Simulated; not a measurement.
TaTi3:

```
CELL_PARAMETERS angstrom
0.00000 3.26653 3.26653
3.26653 0.00000 3.26653
3.26653 3.26653 0.00000
ATOMIC_POSITIONS crystal
Ta 0.00000 0.00000 0.00000
Ti 0.50000 0.50000 0.50000
Ti 0.75000 0.75000 0.75000
Ti 0.25000 0.25000 0.25000
```

The cell comes from a database or a generator and needn't be the stable form of this composition.

Base run:

* Program: an electronic-structure code
* Functional: PBEsol
* Potentials or basis: all-electron LAPW, scalar-relativistic
* Cutoff: 226 eV
* Density cutoff: 906 eV
* Basis error allowed: 0.002 eV/atom
* k mesh: 7 × 7 × 7
* Occupations: fermi-dirac, width 0.05 eV
* Spin: no spin polarisation

Its results: pressure -5.1 GPa.

Question: The run is repeated on the same cell with these changes: functional from PBEsol to LDA. What comes out?

Answer: Pressure -9.7 GPa.

LDA binds more tightly than PBEsol, so the same cell stands under less pressure.

Not every run made on this cell is shown here.

Wall time of the runs with 4 atoms in the input: LDA band structure, 22 s; PBEsol band structure, 22 s. They ran on 2 threads of Arm Neoverse V1. This isn't a like-for-like benchmark. The hosts were shared, and the program was a development build.
